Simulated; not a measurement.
# La2S3: further runs on a relaxed guess, part 2 of 3

This session takes a relaxed cell of La2S3 and sets out to compute bands, density of states and charges, tighten the relaxation and test it by its phonons.

DFT PBE, scalar-relativistic, plane waves, PAW. The steps go on from the part before.

### 4 Tight relaxation for the response runs, on the response runs' mesh and smearing

Contents of input.yaml:

```yaml
crystal:
  lattice:
    - [4.6516112239, 0.0, 0.0]
    - [-2.3258056119, 4.0284134885, 0.0]
    - [0.0, 0.0, 7.1764227539]
  atoms:
    - { symbol: La, position: [0.3333333333, 0.6666666667, 0.2403747777] }
    - { symbol: La, position: [0.6666666667, 0.3333333333, 0.7596252223] }
    - { symbol: S, position: [0.3333333333, 0.6666666667, 0.6472034438] }
    - { symbol: S, position: [0.6666666667, 0.3333333333, 0.3527965562] }
    - { symbol: S, position: [0.0, 0.0, 0.0] }
basis:
  ecutwfc: 420
kpoints:
  mp_grid: { grid: [6, 6, 4] }
hamiltonian:
  xc: pbe
scf:
  occupations: { method: fixed }
output:
  forces: true
  stress: true
  eigenvalues: true
relax:
  adjacent_minimum: "off"
  f_tol: 0.001
  max_steps: 60
  cell: { stress_tol: 0.01 }
```

Launch:

```console
$ dft run input.yaml --threads 1 --pin off --max-ram 2560MiB --backend cpu --events-out ev --progress --plain --runs-dir out
```

The program printed:

```text
Warning: RAYON_NUM_THREADS=1 ignored (pool sized by the plan → 1); use --threads N
Engine: dft, aarch64-unknown-linux-gnu
Pseudopotentials: kind: paw
Pseudopotential: La, paw, valence charge 11, recommended cutoff 420 eV (normal), La.paw
Pseudopotential: S, paw, valence charge 6, recommended cutoff 420 eV (normal), S.paw
Functional definition: PBE
  parameter kappa = 0.804
  parameter beta = 0.06672455060314922
  exchange = pbe_x(kappa = kappa, mu = beta*pi^2/3)
  correlation = pbe_c(beta = beta)
Crystal: 5 atoms, lattice volume = 134.476 Å³
Basis set: ecut = 420 eV, 2657 PW (Γ), exchange–correlation on 64×64×96 points (8 copies of the dense FFT grid, shifted against one another)
Bands: 25, of which v1, the nominal top of the filled ones, is band 20 counted from 1 (19 counted from 0)
Symmetry: 12 space group operations
Space group: P-3m1 (ITA 164), of the structure as read, at distance tolerance 5.1e-5 Å
k-points: 24 of 144
Non-local potential: La, projectors of the file, l = 0: 3, l = 1: 2, l = 2: 2, l = 3: 3
Non-local potential: S, projectors of the file, l = 0: 2, l = 1: 2, l = 2: 2
PAW form: soft (Blöchl's): semilocal exchange-correlation on the pseudo side does not see the compensation charge
PAW one-centre angular grid: La, 590 points (default); XC on 64 Gauss nodes
PAW one-centre angular grid: S, 110 points (default); XC on 64 Gauss nodes
Initial density: superposition of atomic densities (neutral atoms: chi_scale 0, normalization atom), corrected by the library's trained network
Initial wavefunctions: pseudopotential atomic-orbital guess
Functional: x = pbe(κ = 0.804, μ = 0.2195149727645171), c = pbe(β = 0.06672455060314922)
SCF iter   1: F=—  HF=-15217.163008 eV  |F-HF|=—  |Δ(HF+E_count)|=         —  Δρ=2.74e-3  dr2=4.32e-3  ethr=1.77e-3  ⟨swp⟩=6.0  Hψ=2473  notcnv=0  defer=57
preconditioner: auto → Resta (q_TF=auto, 2.229 Å⁻¹)  ε∞=4.2  [insulator: Δε(μ)=2.255 eV  Ē_g=10.664 eV  n_scr=22 (ndim 8)  ℏωp=19.2 eV  f_vac=0.022  ε∞_Penn≈4.2]
SCF iter   2: F=—  HF=-15217.164170 eV  |F-HF|=—  |Δ(HF+E_count)|=   1.16e-3  Δρ=1.54e-3  dr2=1.32e-3  ethr=1.08e-5  ⟨swp⟩=3.5  Hψ=1385  notcnv=0  defer=71
SCF iter   3: F=—  HF=-15217.166952 eV  |F-HF|=—  |Δ(HF+E_count)|=   2.78e-3  Δρ=1.53e-4  dr2=4.39e-5  ethr=3.30e-6  ⟨swp⟩=3.1  Hψ=1106  notcnv=0  defer=70
SCF iter   4: F=—  HF=-15217.167121 eV  |F-HF|=—  |Δ(HF+E_count)|=   1.69e-4  Δρ=5.58e-5  dr2=8.25e-6  ethr=1.10e-7  ⟨swp⟩=2.2  Hψ=1044  notcnv=0  defer=70
SCF iter   5: F=—  HF=-15217.167152 eV  |F-HF|=—  |Δ(HF+E_count)|=   3.16e-5  Δρ=1.45e-5  dr2=5.43e-7  ethr=2.06e-8  ⟨swp⟩=2.0  Hψ=1025  notcnv=0  defer=70
SCF iter   6: F=—  HF=-15217.167153 eV  |F-HF|=—  |Δ(HF+E_count)|=   8.82e-7  Δρ=6.40e-6  dr2=1.29e-7  ethr=2.50e-10  ⟨swp⟩=18.5  Hψ=3997  notcnv=0
SCF iter   7: F=-15217.167153 eV  HF=-15217.167153 eV  |F-HF|=1.54e-9  |Δ(HF+E_count)|=  2.38e-10  Δρ=1.94e-6  dr2=9.53e-9  ethr=2.50e-10  ⟨swp⟩=6.9  Hψ=2682  notcnv=0
SCF 1 converged in 7 iterations: F = -15217.167153 eV  dr2 = 9.53e-9
relax step   1: F+E_penalty+E_count = -15217.16715328 eV  Δ(F+E_penalty+E_count) = +0.000e0 eV  max|allowed force component| = 5.002e-3 eV/Å  Δτ_max = 0.0000 Å  P = -0.004 GPa  Ω = 134.476 Å³  (7 SCF iters, dr2 threshold 1.00e-7 eV, accepted)
Crystal: 5 atoms, lattice volume = 134.475 Å³
Initial density: handed on by an earlier stage of this run
Initial wavefunctions: those handed on with the density
iter 1 solved again at ethr=7.65e-8 eV; its pass at ethr=3.10e-3 eV (dr2=3.06e-5 eV) is discarded
SCF iter   1: F=—  HF=-15217.167188 eV  |F-HF|=—  |Δ(HF+E_count)|=         —  Δρ=9.88e-5  dr2=3.25e-5  ethr=7.65e-8  ⟨swp⟩=2.0  Hψ=2398  notcnv=0  defer=36
preconditioner: auto → Resta (q_TF=auto, 2.229 Å⁻¹)  ε∞=4.3  [insulator: Δε(μ)=2.259 eV  Ē_g=10.657 eV  n_scr=22 (ndim 8)  ℏωp=19.2 eV  f_vac=0.019  ε∞_Penn≈4.3]
SCF iter   2: F=—  HF=-15217.167165 eV  |F-HF|=—  |Δ(HF+E_count)|=   2.31e-5  Δρ=3.85e-5  dr2=3.30e-6  ethr=7.65e-8  ⟨swp⟩=2.0  Hψ=790  notcnv=0  defer=24
SCF iter   3: F=—  HF=-15217.167164 eV  |F-HF|=—  |Δ(HF+E_count)|=   1.23e-6  Δρ=1.04e-5  dr2=1.17e-7  ethr=8.25e-9  ⟨swp⟩=2.0  Hψ=794  notcnv=0  defer=24
SCF iter   4: F=—  HF=-15217.167164 eV  |F-HF|=—  |Δ(HF+E_count)|=   3.91e-8  Δρ=2.46e-6  dr2=1.34e-8  ethr=2.92e-10  ⟨swp⟩=2.2  Hψ=909  notcnv=0  defer=24
SCF iter   5: F=-15217.167164 eV  HF=-15217.167164 eV  |F-HF|=1.67e-9  |Δ(HF+E_count)|=   8.20e-9  Δρ=7.40e-7  dr2=1.68e-9  ethr=6.97e-12  ⟨swp⟩=14.6  Hψ=5023  notcnv=0
SCF 2 converged in 5 iterations: F = -15217.167164 eV  dr2 = 1.68e-9
relax step   2: F+E_penalty+E_count = -15217.16716414 eV  Δ(F+E_penalty+E_count) = -1.086e-5 eV  max|allowed force component| = 6.611e-3 eV/Å  Δτ_max = 0.0013 Å  P = +0.004 GPa  Ω = 134.475 Å³  energy of the carried Pulay correction = +3.224e-8 eV  (5 SCF iters, dr2 threshold 2.79e-9 eV, accepted)
Crystal: 5 atoms, lattice volume = 134.464 Å³
iter 1 solved again at ethr=8.86e-9 eV; its pass at ethr=3.10e-3 eV (dr2=3.55e-6 eV) is discarded
SCF iter   1: F=—  HF=-15217.167189 eV  |F-HF|=—  |Δ(HF+E_count)|=         —  Δρ=3.84e-5  dr2=3.34e-6  ethr=8.86e-9  ⟨swp⟩=2.3  Hψ=2676  notcnv=0  defer=24
preconditioner: auto → Resta (q_TF=auto, 2.229 Å⁻¹)  ε∞=4.3  [insulator: Δε(μ)=2.257 eV  Ē_g=10.656 eV  n_scr=22 (ndim 8)  ℏωp=19.2 eV  f_vac=0.019  ε∞_Penn≈4.3]
SCF iter   2: F=—  HF=-15217.167174 eV  |F-HF|=—  |Δ(HF+E_count)|=   1.55e-5  Δρ=1.95e-5  dr2=5.31e-7  ethr=8.36e-9  ⟨swp⟩=2.3  Hψ=876  notcnv=0  defer=24
SCF iter   3: F=—  HF=-15217.167174 eV  |F-HF|=—  |Δ(HF+E_count)|=   3.81e-9  Δρ=4.95e-6  dr2=2.94e-8  ethr=1.33e-9  ⟨swp⟩=2.5  Hψ=1039  notcnv=0  defer=24
SCF iter   4: F=-15217.167174 eV  HF=-15217.167174 eV  |F-HF|=1.26e-9  |Δ(HF+E_count)|=   1.43e-8  Δρ=1.01e-6  dr2=1.18e-9  ethr=6.83e-12  ⟨swp⟩=11.1  Hψ=4980  notcnv=0
SCF 3 converged in 4 iterations: F = -15217.167174 eV  dr2 = 1.18e-9
relax step   3: F+E_penalty+E_count = -15217.16717397 eV  Δ(F+E_penalty+E_count) = -9.834e-6 eV  max|allowed force component| = 1.562e-3 eV/Å  Δτ_max = 0.0006 Å  P = -0.003 GPa  Ω = 134.464 Å³  energy of the carried Pulay correction = +2.383e-7 eV  (4 SCF iters, dr2 threshold 2.73e-9 eV, accepted)
Crystal: 5 atoms, lattice volume = 134.445 Å³
iter 1 solved again at ethr=3.04e-9 eV; its pass at ethr=3.10e-3 eV (dr2=1.21e-6 eV) is discarded
SCF iter   1: F=—  HF=-15217.167190 eV  |F-HF|=—  |Δ(HF+E_count)|=         —  Δρ=2.58e-5  dr2=1.14e-6  ethr=3.04e-9  ⟨swp⟩=2.7  Hψ=2713  notcnv=0  defer=24
SCF iter   2: F=—  HF=-15217.167176 eV  |F-HF|=—  |Δ(HF+E_count)|=   1.39e-5  Δρ=1.41e-5  dr2=2.56e-7  ethr=2.86e-9  ⟨swp⟩=2.3  Hψ=886  notcnv=0  defer=24
SCF iter   3: F=—  HF=-15217.167176 eV  |F-HF|=—  |Δ(HF+E_count)|=   3.79e-8  Δρ=2.99e-6  dr2=1.48e-8  ethr=6.41e-10  ⟨swp⟩=2.8  Hψ=1043  notcnv=0  defer=24
SCF iter   4: F=—  HF=-15217.167176 eV  |F-HF|=—  |Δ(HF+E_count)|=   5.76e-9  Δρ=8.21e-7  dr2=9.12e-10  ethr=3.69e-11  ⟨swp⟩=2.7  Hψ=1055  notcnv=0  defer=24
SCF iter   5: F=-15217.167176 eV  HF=-15217.167176 eV  |F-HF|=2.91e-11  |Δ(HF+E_count)|=  9.35e-10  Δρ=2.04e-7  dr2=8.44e-11  ethr=1.00e-12  ⟨swp⟩=12.2  Hψ=4457  notcnv=0
SCF 4 converged in 5 iterations: F = -15217.167176 eV  dr2 = 8.44e-11
relax step   4: F+E_penalty+E_count = -15217.16717641 eV  Δ(F+E_penalty+E_count) = -2.437e-6 eV  max|allowed force component| = 1.153e-4 eV/Å  Δτ_max = 0.0005 Å  P = -0.001 GPa  Ω = 134.445 Å³  energy of the carried Pulay correction = +6.307e-7 eV  (5 SCF iters, dr2 threshold 1.52e-10 eV, accepted)
Initial wavefunctions: pseudopotential atomic-orbital guess (no wavefunctions were taken with the density)
iter 1 solved again at ethr=2.17e-8 eV; its pass at ethr=3.10e-3 eV (dr2=8.66e-6 eV) is discarded
SCF iter   1: F=—  HF=-15217.167189 eV  |F-HF|=—  |Δ(HF+E_count)|=         —  Δρ=1.33e-6  dr2=1.25e-9  ethr=2.17e-8  ⟨swp⟩=4.1  Hψ=4438  notcnv=0  defer=72
preconditioner: auto → Resta (q_TF=auto, 2.229 Å⁻¹)  ε∞=4.2  [insulator: Δε(μ)=2.257 eV  Ē_g=10.659 eV  n_scr=22 (ndim 8)  ℏωp=19.2 eV  f_vac=0.019  ε∞_Penn≈4.2]
SCF iter   2: F=—  HF=-15217.167176 eV  |F-HF|=—  |Δ(HF+E_count)|=   1.29e-5  Δρ=6.91e-7  dr2=4.50e-10  ethr=3.12e-12  ⟨swp⟩=3.4  Hψ=1550  notcnv=0  defer=70
SCF iter   3: F=—  HF=-15217.167176 eV  |F-HF|=—  |Δ(HF+E_count)|=   1.26e-9  Δρ=4.69e-7  dr2=1.53e-10  ethr=1.12e-12  ⟨swp⟩=2.2  Hψ=707  notcnv=0  defer=70
SCF iter   4: F=—  HF=-15217.167176 eV  |F-HF|=—  |Δ(HF+E_count)|=   2.04e-9  Δρ=6.67e-8  dr2=6.49e-12  ethr=1.00e-12  ⟨swp⟩=2.0  Hψ=786  notcnv=0  defer=70
SCF iter   5: F=—  HF=-15217.167176 eV  |F-HF|=—  |Δ(HF+E_count)|=  2.55e-11  Δρ=8.00e-8  dr2=5.94e-12  ethr=1.00e-12  ⟨swp⟩=18.8  Hψ=4037  notcnv=0
SCF iter   6: F=—  HF=-15217.167176 eV  |F-HF|=—  |Δ(HF+E_count)|=  5.46e-12  Δρ=5.60e-8  dr2=2.58e-12  ethr=1.00e-12  ⟨swp⟩=1.0  Hψ=576  notcnv=0
SCF iter   7: F=-15217.167176 eV  HF=-15217.167176 eV  |F-HF|=3.64e-12  |Δ(HF+E_count)|=  5.46e-12  Δρ=2.45e-8  dr2=5.03e-13  ethr=1.00e-12  ⟨swp⟩=5.0  Hψ=2351  notcnv=0
SCF 5 converged in 7 iterations: F = -15217.167176 eV  dr2 = 5.03e-13
relax step   5: F+E_penalty+E_count = -15217.16717578 eV  Δ(F+E_penalty+E_count) = +6.264e-7 eV  max|allowed force component| = 1.121e-4 eV/Å  Δτ_max = 0.0000 Å  P = -0.001 GPa  Ω = 134.445 Å³  stress off target by 1.18e-3 GPa  SCF on the basis re-selected at this cell (its energy is not comparable with the rows above)  (7 SCF iters)
basis re-selected at this cell: Δ(F+E_penalty+E_count) = +6.264e-7 eV, ΔP = -0.000 GPa vs the last step (what re-selecting the basis moved, of the pressure what is left beyond the Pulay correction that the steps carried, after the strain that the cell walked since its last selection, with what the two solves' SCF thresholds leave and, on support functions, any second-order correction that the steps lacked; it is no measure of the basis error at this ecutwfc). This SCF's stress stands 1.18e-3 GPa from its target on what of the cell is left free (relax.cell.stress_tol is 1.00e-2 GPa) and its largest allowed force component is 1.12e-4 eV/Å (relax.f_tol is 1.00e-3 eV/Å): within both
SCF converged after 7 iterations
Free energy (F): -15217.167176 eV
Harris-Foulkes:  -15217.167176 eV  (|F-HF|=3.64e-12)
Internal energy: -15217.167176 eV  (E = F + TS)
E sigma→0 (E₀):  -15217.167176 eV
Fermi energy:    7.553810 eV
--- Per-component energies (eV) ---
  E_band       = -103.202391
  E_kinetic    = 704.403766
  E_local      = -1080.277743  (includes V_loc(G=0)·N_el)
  E_nonlocal   = 278.293116
  E_hartree    = 349.020527
  E_xc         = -571.532829
  E_vxc        = -559.306652  (∫ρ·V_xc dr)
  E_paw        = -12635.651744  (= ΣΔE_a)
  E_vpaw       = -144.355940  (= ΣTr[D̂ρ^β])
  E_aug_tail   = 0.000005  (compensation charges beyond the density's cutoff)
  E_ewald      = -2261.422273
  E_smearing   = -0.000000  (= −TS)
  E_closure    = 0.000000  (closes the sum)
  Σ components = -15217.167176   (vs F -15217.167176, Δ=0.00e0)
--- Forces (eV/Å), atoms counted from 1 ---
  atom   1  La     0.00000000     0.00000000     0.00011205
  atom   2  La    -0.00000000    -0.00000000    -0.00011205
  atom   3  S      0.00000000     0.00000000     0.00008793
  atom   4  S      0.00000000     0.00000000    -0.00008793
  atom   5  S      0.00000000    -0.00000000     0.00000000
  max |Σ_I F_I| component: 8.67e-18 eV/Å
--- Stress (GPa, compression-positive) ---
       -0.000529      -0.000000      -0.000000
       -0.000000      -0.000529      -0.000000
       -0.000000      -0.000000      -0.001183
  P = ⅓ Tr σ = -0.0007 GPa (-0.007 kbar)
--- Band table (eV; the first three rows and the last of 24) ---
  k-point 0: bands = ["-23.9979", "-23.9688", "-8.1822", "-7.7062", "-7.7062", "-7.6471", "-7.6471", "-7.6241", "-4.0105", "-3.3435", "-2.7459", "5.0641", "5.0641", "5.1281", "5.1765", "5.1765", "5.4661", "6.9523", "6.9523", "7.5538", "9.8796", "9.8796", "10.1460", "10.6851", "10.6851"]
  k-point 1: bands = ["-23.9937", "-23.9730", "-8.1195", "-7.7158", "-7.6978", "-7.6978", "-7.6556", "-7.6556", "-3.8659", "-3.3744", "-2.8191", "4.7302", "4.7925", "4.7925", "5.5260", "5.5260", "5.9460", "6.8770", "6.8770", "7.1724", "10.0561", "10.0561", "10.2743", "10.6777", "10.6777"]
  k-point 2: bands = ["-23.9848", "-23.9819", "-8.0021", "-7.8613", "-7.6809", "-7.6809", "-7.6726", "-7.6726", "-3.6239", "-3.4984", "-2.8978", "4.5212", "4.6746", "4.6746", "5.7334", "5.7334", "6.5087", "6.5588", "6.7957", "6.7957", "10.2372", "10.2372", "10.5042", "10.6083", "10.6851"]
  k-point 23: bands = ["-23.9681", "-23.9681", "-8.1915", "-8.1915", "-7.9085", "-7.8215", "-7.6994", "-7.6994", "-3.1343", "-2.9227", "-2.9227", "4.5877", "4.5877", "5.2225", "6.0358", "6.2013", "6.2013", "6.6278", "6.6278", "7.0344", "10.2804", "10.4286", "10.5453", "10.5453", "10.6654"]
--- Relaxed structure (4 steps of the walk, 4 accepted, 1 SCFs on fresh bases) ---
  F+E_penalty+E_count = -15217.16717578 eV   max|allowed force component| = 1.121e-4 eV/Å   (the final SCF, on the basis selected at the relaxed cell)
  cell:  # Å, volume = 134.4448 Å³
    - [4.6537242156244085, -2.88807995922451e-11, -1.1074592452481463e-33]
    - [-2.326862107787193, 4.030243392951989, 2.1690354584594867e-33]
    - [-2.517890204055051e-33, 1.0790958017378791e-33, 7.168230369618812]
  atoms:
    - { symbol: La, position: [0.33333333333333326, 0.6666666666666666, 0.24041772641536402] }
    - { symbol: La, position: [0.6666666666666665, 0.3333333333333333, 0.7595822735846358] }
    - { symbol: S, position: [0.33333333333333326, 0.6666666666666666, 0.6473960603043921] }
    - { symbol: S, position: [0.6666666666666665, 0.3333333333333333, 0.35260393969560744] }
    - { symbol: S, position: [-3.91970809698022e-35, -2.629475530389558e-35, -5.870573540358327e-36] }
```

It took 24 s on 1 thread of Arm Neoverse V2, shared host; peak memory 0.4 GiB.

Step by step:

```csv
step,energy from step 1 (eV/cell),largest force component (eV/Å),pressure (GPa),volume (Å³)
1,0.0000,0.0050,0.00,134.48
2,0.0000,0.0066,0.00,134.47
3,0.0000,0.0016,0.00,134.46
4,0.0000,0.0001,0.00,134.44
5,0.0000,0.0001,0.00,134.44
```

Step 1 is the start. Step 5 repeats the geometry before it on a plane-wave basis chosen anew for that cell, so its energy need not be comparable with the rows above.

|  | before | after | change |
| --- | --- | --- | --- |
| a (Å) | 4.652 | 4.654 | 0.0 % |
| b (Å) | 4.652 | 4.654 | 0.0 % |
| c (Å) | 7.176 | 7.168 | -0.1 % |
| volume (Å³/atom) | 26.90 | 26.89 | 0.0 % |
| shortest distance (Å) | 2.804 | 2.805 | 0.0 % |
| space group (0.01 Å) | P-3m1 | P-3m1 | same |

The run keeps the 12 symmetry operations of the start, so it could not have lowered the symmetry.

(Continued in part 3 of 3.)
